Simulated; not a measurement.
# Cd: response to strain

Cd is deformed so: zz strain of -1 %. What stress and forces result, by LAPW, PAW and all-electron datasets made for the crystal?

Computed with an electronic-structure code (DFT PBEsol, scalar-relativistic, unless a step's input says otherwise).

## Step 1: The starting structure

The structure is hexagonal, space group P6_3/mmc (No. 194). Conventional cell: a = 2.979 Å, b = 2.979 Å, c = 5.618 Å, α = 90.00°, β = 90.00°, γ = 120.00°. Around Cd (site symmetry -6m2) lie 12 Cd at 2.98 to 3.29 Å.

Coordinates:

```xyz
2
Lattice="2.9789 0.0000 0.0000 -1.4894 2.5798 0.0000 0.0000 0.0000 5.6177" Properties=species:S:1:pos:R:3 pbc="T T T"
Cd    0.0000    1.7199    1.4044
Cd    1.4894    0.8599    4.2132
```

Atoms are numbered in the order of the input: Cd1, Cd2.

## Step 2: The deformed structure

Space group P6_3/mmc before, P6_3/mmc after.

## Step 3: LAPW, all electrons

input.yaml reads:

```yaml
crystal:
  lattice:
    - [2.9788725081, 0.0, 0.0]
    - [-1.489436254, 2.5797792666, 0.0]
    - [0.0, 0.0, 5.5614735]
  atoms:
    - { symbol: Cd, position: [0.3333333333, 0.6666666667, 0.25] }
    - { symbol: Cd, position: [0.6666666667, 0.3333333333, 0.75] }
kpoints:
  mp_grid: { grid: [14, 14, 7] }
  band_path:
    path:
      - [0.0, 0.0, 0.0]
      - [0.5, 0.0, 0.0]
      - [0.3333333333, 0.3333333333, 0.0]
      - [0.0, 0.0, 0.0]
      - [0.0, 0.0, 0.5]
      - [0.5, 0.0, 0.5]
      - [0.3333333333, 0.3333333333, 0.5]
      - [0.0, 0.0, 0.5]
      - [0.5, 0.0, 0.5]
    npoints: 5
scf:
  occupations: { method: fermi_dirac, width: 0.05 }
hamiltonian:
  xc: pbesol
  pseudopotentials: { kind: all_electron, lapw: { basis_error: 0.00025 } }
output:
  forces: true
  stress: true
  eigenvalues: true
```

On the command line:

```
$ dft run input.yaml --threads 1 --pin off --max-ram 3072MiB --backend cpu --events-out ev --progress --plain --runs-dir out
```

What it wrote, shortened:

```text
LAPW: plane waves up to 8.233 Å⁻¹, error target 2.5e-4 eV per atom; small_component_spin mean_spin; Cd in spheres of 1.489 Å, 20 of its electrons in bands, Dirac shells []
[...]
Pseudopotentials: kind: all_electron
Pseudopotential: Cd, LAPW, valence charge 20, Koelling and Harmon's equation, gaussian nucleus
Functional definition: PBEsol
[...]
Crystal: 2 atoms, lattice volume = 42.739 Å³
Basis set: ecut = 258.26545649484757 eV, 387 PW (Γ), exchange–correlation at level 2
Bands: 24, of which v1, the nominal top of the filled ones, is band 20 counted from 1 (19 counted from 0)
Symmetry: 24 space group operations
Space group: P63/mmc (ITA 194), of the structure as read, at distance tolerance 3.5e-5 Å
k-points: 96 of 1372
[...]
SCF iter   1: F=—  HF=-304330.266839 eV  |F-HF|=—  |Δ(HF+E_count)|=         —  Δρ=1.43e-2  dr2=6.53e-2  ethr=1.62e-4  ⟨swp⟩=3.0  Hψ=15712  notcnv=0
[...]
SCF iter   8: F=-304330.122451 eV  HF=-304330.122451 eV  |F-HF|=1.17e-8  |Δ(HF+E_count)|=   1.44e-7  Δρ=8.09e-6  dr2=3.21e-8  ethr=1.97e-9  ⟨swp⟩=2.0  Hψ=6646  notcnv=0
[...]
NSCF: frozen V_eff on 41 k-points
SCF converged after 8 iterations
Free energy (F): -304330.122451 eV
[...]
E sigma→0 (E₀):  -304330.119617 eV
Entropy (-TS):   -0.005667 eV (-2.833 meV/atom)
Fermi energy:    15.868592 eV
[...]
--- Forces (eV/Å), atoms counted from 1 ---
  atom   1  Cd    -0.00000000     0.00000000     0.00000000
  atom   2  Cd     0.00000000    -0.00000000     0.00000000
[...]
--- Stress (GPa, compression-positive) ---
       -1.000497       0.000000       0.000000
        0.000000      -1.000497       0.000000
        0.000000       0.000000      -1.201325
  P = ⅓ Tr σ = -1.0674 GPa (-10.674 kbar)
--- Band table (eV; the first three rows and the last of 96) ---
  k-point 0: bands = ["-87.1010", "-87.0997", "-48.1929", "-48.1713", "-48.1539", "-48.1539", "-48.1515", "-48.1515", "5.9972", "6.2865", "6.6539", "6.6539", "6.7096", "6.7096", "6.9009", "7.1752", "7.1752", "7.4488", "7.4488", "12.7794", "12.9445", "26.4752", "29.5314", "30.4531"]
[...]
```

Run time: 13 s. Hardware: 1 thread of Intel Xeon 6975P-C (Granite Rapids), shared host; peak memory 0.47 GiB.

This run gives: pressure -1.07 GPa; no gap.

## Step 4: PAW on the default files

input.yaml reads:

```yaml
crystal:
  lattice:
    - [2.9788725081, 0.0, 0.0]
    - [-1.489436254, 2.5797792666, 0.0]
    - [0.0, 0.0, 5.5614735]
  atoms:
    - { symbol: Cd, position: [0.3333333333, 0.6666666667, 0.25] }
    - { symbol: Cd, position: [0.6666666667, 0.3333333333, 0.75] }
kpoints:
  mp_grid: { grid: [14, 14, 7] }
scf:
  occupations: { method: fermi_dirac, width: 0.05 }
hamiltonian:
  xc: pbesol
  pseudopotentials: { kind: paw }
output:
  forces: true
  stress: true
  eigenvalues: true
  efg: { contact_densities: true }
```

On the command line:

```
$ dft run input.yaml --threads 1 --pin off --max-ram 3072MiB --backend cpu --events-out ev --progress --plain --runs-dir out
```

What it wrote, shortened:

```text
Cd: output.efg is read without spin–orbit coupling, which moves field gradients at and beside such atoms by some per cent and up to a factor of two; PAW files take it under magnetization.noncollinear and magnetization.spin_orbit
[...]
Pseudopotentials: kind: paw
Pseudopotential: Cd, paw, valence charge 20, recommended cutoff 420 eV (normal)
[... 1 set-up line as earlier in the session ...]
[...]
Crystal: 2 atoms, lattice volume = 42.739 Å³
Basis set: ecut = 420 eV, 835 PW (Γ), exchange–correlation on 40×40×80 points (8 copies of the dense FFT grid, shifted against one another)
Bands: 24, of which v1, the nominal top of the filled ones, is band 20 counted from 1 (19 counted from 0)
[... 2 set-up lines as earlier in the session ...]
k-points: 96 of 1372
[...]
Free energy (F): -16368.112877 eV
[...]
E sigma→0 (E₀):  -16368.110042 eV
Entropy (-TS):   -0.005670 eV (-2.835 meV/atom)
Fermi energy:    14.719146 eV
[...]
--- Forces (eV/Å), atoms counted from 1 ---
  atom   1  Cd    -0.00000000     0.00000000     0.00000000
  atom   2  Cd     0.00000000    -0.00000000     0.00000000
[...]
--- Stress (GPa, compression-positive) ---
       -0.991575       0.000000       0.000000
       -0.000000      -0.991575       0.000000
        0.000000       0.000000      -1.195630
  P = ⅓ Tr σ = -1.0596 GPa (-10.596 kbar)
--- PAW observables at the nuclei: V_zz in 10²¹ V/m², potentials from the cell's mean, atoms counted from 1 ---
  atom   1  Cd V_zz =    +7.018411   η = 0.0000   by run symmetry: allowed
            electrostatic potential = -7710.308881 V   contact ρ = 1034417.222193 e/Å³
  atom   2  Cd V_zz =    +7.018411   η = 0.0000   by run symmetry: allowed
            electrostatic potential = -7710.308881 V   contact ρ = 1034417.222193 e/Å³
--- Band table (eV; the first three rows and the last of 96) ---
[... band rows left out ...]
[...]
```

Run time: 2.3 s. Hardware: 1 thread of Intel Xeon 6975P-C (Granite Rapids), shared host; peak memory 0.42 GiB.

This run gives: pressure -1.06 GPa; no gap; Vzz Cd1 7.02 (η = 0.00) (10²¹ V/m²).

## Step 5: Datasets made for this crystal

input.yaml, as its differences from that of step 4:

```diff
@@ -14,3 +14,3 @@
   xc: pbesol
-  pseudopotentials: { kind: paw }
+  pseudopotentials: { kind: all_electron, datasets: crystal }
 output:
```

On the command line:

```
$ dft run input.yaml --threads 1 --pin off --max-ram 3072MiB --backend cpu --events-out ev --progress --plain --runs-dir out
```

What it wrote, shortened:

```text
[...]
band count auto-derived: 17 (N_el = 24.0; filled up to band 12; 16 by the electrons, moments and atoms)
Cd: output.efg is read without spin–orbit coupling, which moves field gradients at and beside such atoms by some per cent and up to a factor of two; PAW files take it under magnetization.noncollinear and magnetization.spin_orbit
[...]
[... 1 set-up line as earlier in the session ...]
Pseudopotential: Cd, paw, valence charge 12, recommended cutoff 260 eV (normal), Koelling and Harmon's equation, gaussian nucleus
[... 1 set-up line as earlier in the session ...]
[...]
Crystal: 2 atoms, lattice volume = 42.739 Å³
Basis set: ecut = 260 eV, 387 PW (Γ), exchange–correlation on 32×32×60 points (8 copies of the dense FFT grid, shifted against one another)
Bands: 17, of which v1, the nominal top of the filled ones, is band 12 counted from 1 (11 counted from 0)
[... 1 set-up line as earlier in the session ...]
[...]
--- Forces (eV/Å), atoms counted from 1 ---
  atom   1  Cd     0.00000000     0.00000000     0.00000000
  atom   2  Cd    -0.00000000    -0.00000000     0.00000000
[...]
--- Stress (GPa, compression-positive) ---
       -0.999316      -0.000000       0.000000
        0.000000      -0.999316       0.000000
        0.000000       0.000000      -1.201862
  P = ⅓ Tr σ = -1.0668 GPa (-10.668 kbar)
--- PAW observables at the nuclei: V_zz in 10²¹ V/m², potentials from the cell's mean, atoms counted from 1 ---
  atom   1  Cd V_zz =    +7.188280   η = 0.0000   by run symmetry: allowed
            electrostatic potential = -7708.374756 V   contact ρ = 1034387.371638 e/Å³
  atom   2  Cd V_zz =    +7.188280   η = 0.0000   by run symmetry: allowed
            electrostatic potential = -7708.374756 V   contact ρ = 1034387.371638 e/Å³
--- Band table (eV; the first three rows and the last of 96) ---
  k-point 0: bands = ["5.9974", "6.2867", "6.6540", "6.6540", "6.7098", "6.7098", "6.9009", "7.1754", "7.1754", "7.4491", "7.4491", "12.7794", "12.9445", "26.4752", "29.5311"]
[...]
```

Run time: 5.2 s. Hardware: 1 thread of Intel Xeon 6975P-C (Granite Rapids), shared host; peak memory 0.45 GiB.

This run gives: pressure -1.07 GPa; no gap; Vzz Cd1 7.19 (η = 0.00) (10²¹ V/m²).

## Step 6: Side by side

Stress (GPa, compression positive):

```csv
method,xx,yy,zz,yz,xz,xy
LAPW,-1.00,-1.00,-1.20,0.00,0.00,0.00
PAW,-0.99,-0.99,-1.20,0.00,0.00,0.00
crystal datasets,-1.00,-1.00,-1.20,0.00,0.00,0.00
```

| method | pressure (GPa) | Vzz Cd1 (10²¹ V/m²) | SCF cycles, all passes |
| --- | --- | --- | --- |
| LAPW | -1.07 | – | 8 |
| PAW | -1.06 | 7.02 | 6 |
| crystal datasets | -1.07 | 7.19 | 8 |

## Step 7: Outcome

| quantity | value |
| --- | --- |
| pressure | LAPW -1.07, PAW -1.06, crystal datasets -1.07 GPa |
| largest shear or deviatoric stress (LAPW) | 0.13 GPa |

**Reading.** The largest part of the stress beyond the pressure is 0.13 GPa in size, in the zz component; the atoms are carried along and not relaxed. No run of the undeformed cell stands beside it, so the pressure holds what the given cell had before the change. PAW: stress within 0.01 GPa of LAPW. Crystal datasets: stress within 0.01 GPa of LAPW.
